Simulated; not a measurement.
# MoCl+ (quintet): trial inputs and their diagnosis

3 inputs are run for MoCl+ (quintet) as typed; the log has to tell whether the result can be used and what must change.

Program: an electronic-structure code, Gaussian basis. Level of theory: the settings change from run to run. These are calculated values, not measurements.

13 further runs of the same task are left out: 5 for a known fault of the program, 4 that didn't finish, 4 set aside as unsound or not needed. Runs told in other sessions of the task aren't counted.

### Step 1. What is computed

The geometry is a PBE0/def2-TZVP stationary point (not a proven minimum) of the parent state, kept for this charge and spin. No spin-orbit coupling is included. Elements past krypton take def2 core potentials.

2 atoms, charge 1, spin multiplicity 5.

Atoms are counted from 1 here; the program's logs count them from 0.

Bond lengths: Mo1–Cl2 2.637 Å.

### Step 2. Input 1

in.yaml

```yaml
crystal:
  periodic: [false, false, false]
  atoms:
    - {symbol: Mo, position_ang: [0.000000, 0.000000, 0.000000]}
    - {symbol: Cl, position_ang: [0.000000, 0.000000, 2.637200]}
basis:
  gaussian: {orbitals: def2-SVPD}
total_charge: 1
magnetization: {spin_polarized: false, initial_magnetization: 5}
correlation: {method: mp2, electrons: outside_noble_gas}
```

On the command line:

```sh
$ dft run in.yaml --threads 1 --pin off --events-out ev --progress --plain --max-ram 2393MiB
```

Standard output:

```text
Error: a molecule whose nuclei and cores have a total charge of 31 cannot have a net charge of 1 together with 5 unpaired electrons
```

Wall time 0.03 s (1 thread of Arm Neoverse V1, shared host).

Diagnosis: The run was refused. The number of unpaired electrons doesn't fit the electron count. To mend it, make charge and initial_magnetization agree.

### Step 3. Input 2

in.yaml

```yaml
crystal:
  periodic: [false, false, false]
  atoms:
    - {symbol: Mo, position_ang: [0.000000, 0.000000, 0.000000]}
    - {symbol: Cl, position_ang: [0.000000, 0.000000, 2.637200]}
basis:
  gaussian: {orbitals: def2-SVP}
total_charge: 1
magnetization: {spin_polarized: false, initial_magnetization: 4}
correlation: {method: fic_mrcisd_q, electrons: valence, active_space: {window: {electrons: 6, orbitals: 6}, states: [{multiplicity: 5, irrep: T2g, weights: [1]}]}}
scf: {lower_state_search: off}
```

The command is unchanged.

Standard output:

```text
Functional definition: HF
  name "HF"
  cite "Fock, Z. Phys. 61, 126 (1930) doi:10.1007/BF01340294"
  parent pbe
  exchange = exact_x
  correlation = 0
these checks for a lower state are left out or cut short: stability, starts, cluster_reference, orbital_swaps, neighbouring_geometries, increment
806 factors; integrals over basis functions are off by at most 1.3e-7 eV
mean field evaluation 1: about -14325.2986 eV, gradient 3.0e1 eV
mean field evaluation 2: about -14325.3638 eV, gradient 2.9e1 eV
mean field evaluation 4: about -14327.8726 eV, gradient 1.8e1 eV
mean field evaluation 8: about -14329.8481 eV, gradient 1.5e0 eV
mean field evaluation 16: about -14329.8897 eV, gradient 1.0e-6 eV
mean field -14329.88970306 eV, -526.6137334393 hartree, gradient 2.2e-6 eV, S^2 6.000000; 0 other end points of the search recorded, 0 dependent functions left out
reference -14329.88970306 eV, -526.6137334393 hartree; 17, 13 occupied and 32, 36 virtual orbitals, 806 factors
Error: the irrep T2g is not accepted for these orbitals, which take A1, B1, B2, A2, or 1 to 4
```

It took 0.57 s on 1 thread of Arm Neoverse V1, shared host.

What is wrong: The run stopped with an error. The symmetry label isn't among those of the (sub)group in which the program labels its orbitals. To mend it, name an irrep that the log lists.

### Step 4. Input 3

in.yaml

```yaml
crystal:
  periodic: [false, false, false]
  atoms:
    - {symbol: Mo, position_ang: [0.000000, 0.000000, 0.000000]}
    - {symbol: Cl, position_ang: [0.000000, 0.000000, 2.637200]}
basis:
  gaussian: {orbitals: def2-SVP}
total_charge: 1
magnetization: {spin_polarized: false, initial_magnetization: 4}
correlation: {method: mp2, frozen_orbitals: {Mo: 20}}
accuracy: high
output: {forces: true}
```

Same command.

Standard output:

```text
Functional definition: HF
  name "HF"
  cite "Fock, Z. Phys. 61, 126 (1930) doi:10.1007/BF01340294"
  parent pbe
  exchange = exact_x
  correlation = 0
Error: "frozen_orbitals" has no count for Cl
```

Run time: 0.06 s. Hardware: 1 thread of Arm Neoverse V1, shared host.

**Diagnosis.** The run was refused. The frozen-orbital counts are incomplete or too large. Cure: leave frozen_orbitals out, or give each element a count that its core has.

### Step 5. Summary

```tsv
input	level	ended	cause	time
1	MP2 on ROHF/def2-SVPD	refused	the number of unpaired electrons doesn't fit the electron count	0.03 s
2	MRCISD+Q(6,6)/def2-SVP	stopped by an error	the symmetry label isn't among those of the (sub)group in which the program labels its orbitals	0.57 s
3	MP2 on ROHF/def2-SVP	refused	the frozen-orbital counts are incomplete or too large	0.06 s
```

2 refused, 1 stopped by an error.
